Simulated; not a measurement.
**Nudged elastic band run: Mg₈SiO₈**

Input file:

```yaml
crystal:
  lattice:
    - [0.0, 4.4453, 4.4453]
    - [4.4453, 0.0, 4.4453]
    - [4.4453, 4.4453, 0.0]
  atoms:
    - { symbol: Mg, position: [-0.0058274, 0.02736714, -0.01072976] }
    - { symbol: O, position: [0.29952676, 0.24298137, 0.24239387] }
    - { symbol: Mg, position: [0.0754946, -0.16686978, 0.51554568] }
    - { symbol: O, position: [0.26900984, 0.22239953, 0.73937538] }
    - { symbol: Mg, position: [-0.06149113, 0.65249194, -0.02945578] }
    - { symbol: O, position: [0.28403378, 0.67452878, 0.25704615] }
    - { symbol: Mg, position: [0.01987329, 0.45890406, 0.49573672] }
    - { symbol: O, position: [0.2623274, 0.74319312, 0.74290409] }
    - { symbol: Mg, position: [0.48921515, 0.02724673, -0.01084799] }
    - { symbol: O, position: [0.71487, 0.24306373, 0.24257801] }
    - { symbol: Mg, position: [0.50751295, -0.01200899, 0.49682954] }
    - { symbol: O, position: [0.74490862, 0.26410468, 0.74608414] }
    - { symbol: Mg, position: [0.50649669, 0.49836325, -0.01142236] }
    - { symbol: O, position: [0.72995257, 0.81113879, 0.22901157] }
    - { symbol: Mg, position: [0.52531819, 0.45903643, 0.49581114] }
    - { symbol: O, position: [0.75121674, 0.74337799, 0.74321103] }
    - { symbol: Si, position: [0.00712855, 0.24273923, 0.24291437] }
basis:
  ecutwfc: 420.0
kpoints:
  mp_grid: { grid: [3, 3, 3] }
hamiltonian:
  xc: pbe
  dispersion: d3bj
  pseudopotentials: { kind: paw, paw: { folder: soft_1 } }
scf:
  occupations: { method: fermi_dirac, width: 0.02 }
  lower_state_search: "off"
neb:
  images: 5
  f_tol: 0.03
  initial_path: idpp
  max_iterations: 45
  final_atoms:
    - { symbol: Mg, position: [-0.00230745, -0.01094287, -0.01924198] }
    - { symbol: O, position: [0.22603006, 0.26015962, 0.22303856] }
    - { symbol: Mg, position: [0.0289275, -0.00714792, 0.51038613] }
    - { symbol: O, position: [0.2255472, 0.25603657, 0.75397216] }
    - { symbol: Mg, position: [-0.02218442, 0.4976976, -0.00076034] }
    - { symbol: O, position: [0.18893436, 0.75859936, 0.25295347] }
    - { symbol: Mg, position: [0.00200455, 0.4739873, 0.48414428] }
    - { symbol: O, position: [0.23298686, 0.71728467, 0.76704994] }
    - { symbol: Mg, position: [0.41772543, -0.00988775, 0.0241757] }
    - { symbol: O, position: [0.71615445, 0.30618277, 0.2397283] }
    - { symbol: Mg, position: [0.57491133, 0.06324205, 0.55658638] }
    - { symbol: O, position: [0.76496685, 0.24383631, 0.74147808] }
    - { symbol: Mg, position: [0.49201782, 0.48242747, -0.01710365] }
    - { symbol: O, position: [0.8426799, 0.7097081, 0.20960679] }
    - { symbol: Mg, position: [0.40996232, 0.52456203, 0.48338226] }
    - { symbol: O, position: [0.73468444, 0.7607554, 0.79259902] }
    - { symbol: Si, position: [0.54216092, -0.14185721, 0.37794513] }
  order_check: true
```

Command:

```bash
$ dft run input.yaml --threads 2 --pin off --max-ram 5120MiB --backend cpu --events-out ev --progress --plain --runs-dir out
```

Output, in part (warnings, iteration lines):

```
NEB end point (image 0): max|allowed force component| = 3.354e-3 eV/Å (the criterion of neb.relax_end_points is 1.000e-2)
NEB end point (image 6): max|allowed force component| = 2.733e-2 eV/Å (the criterion of neb.relax_end_points is 1.000e-2)
NEB iter   1: max|band force component| = 9.084e0 eV/Å  barrier→ = 5.2418 eV  barrier← = 5.1208 eV  Δτ_max = 0.1926 Å  (70 SCF iters)
NEB iter   2: max|band force component| = 2.112e0 eV/Å  barrier→ = 2.6903 eV  barrier← = 2.5692 eV  Δτ_max = 0.2000 Å  (46 SCF iters)
NEB iter   3: max|band force component| = 2.063e0 eV/Å  barrier→ = 1.6241 eV  barrier← = 1.5031 eV  Δτ_max = 0.1328 Å  (43 SCF iters)
NEB iter   4: max|band force component| = 2.133e0 eV/Å  barrier→ = 1.4263 eV  barrier← = 1.3053 eV  Δτ_max = 0.0661 Å  (34 SCF iters)
NEB iter   5: max|band force component| = 1.889e0 eV/Å  barrier→ = 1.1429 eV  barrier← = 1.0219 eV  Δτ_max = 0.1331 Å  (35 SCF iters)
NEB iter   6: max|band force component| = 1.088e0 eV/Å  barrier→ = 0.7593 eV  barrier← = 0.6383 eV  Δτ_max = 0.1320 Å  (39 SCF iters)
NEB iter   7: max|band force component| = 9.693e-1 eV/Å  barrier→ = 0.6390 eV  barrier← = 0.5179 eV  Δτ_max = 0.1307 Å  (38 SCF iters)
NEB iter   8: max|band force component| = 6.614e-1 eV/Å  barrier→ = 0.6769 eV  barrier← = 0.5558 eV  Δτ_max = 0.1309 Å  (37 SCF iters)
[... lines left out ...]
NEB iter  45: max|band force component| = 8.150e-1 eV/Å  barrier→ = 0.1256 eV  barrier← = 0.0046 eV  CI = image 3  Δτ_max = 0.1533 Å  (36 SCF iters)
Error: NEB band did not converge after 45 iterations: max|band force component| = 8.15e-1 eV/Å (threshold 3.0e-2); raise `neb.max_iterations` in a new run, which can start from the last band evaluated (`neb.initial_path`, with `crystal.atoms` and `neb.final_atoms` set to its first and last images), …
```

It did not converge within its limit. The band didn't meet its force threshold, so its energies are provisional: the largest band force was still 0.81 eV/Å, and over the last iterations the top moved between 0.13 and 0.24 eV. Neighbouring images lie up to 2.2 Å apart, so the band is torn or far too coarse. Inner images lie below an end point, which means an intermediate or an end that isn't the lowest structure nearby. Limits of this set-up: coarse k mesh, a small cell, in which the defect meets its images, a typed lattice constant that wasn't relaxed here.

Final band (atoms are numbered from 1 in the order of the input):

| image | path coordinate (Å) | energy (eV) | O2–Mg11 (Å) | O2–Si17 (Å) | Mg5–Si17 (Å) |
| --- | --- | --- | --- | --- | --- |
| 0 | 0.00 | 0.000 | 2.07 | 1.84 | 2.23 |
| 1 | 2.21 | 0.005 | 1.98 | 1.63 | 2.31 |
| 2 | 4.31 | 0.113 | 2.08 | 1.84 | 2.70 |
| 3 | 6.08 | 0.126 | 3.15 | 1.63 | 2.45 |
| 4 | 7.85 | -0.190 | 3.68 | 1.65 | 2.66 |
| 5 | 9.62 | 0.122 | 3.15 | 1.67 | 3.34 |
| 6 | 11.39 | 0.121 | 3.17 | 2.40 | 3.31 |

Time of the run: 66 min on 2 threads of Arm Neoverse N1, with other jobs on the host, peak memory 1.2 GiB.
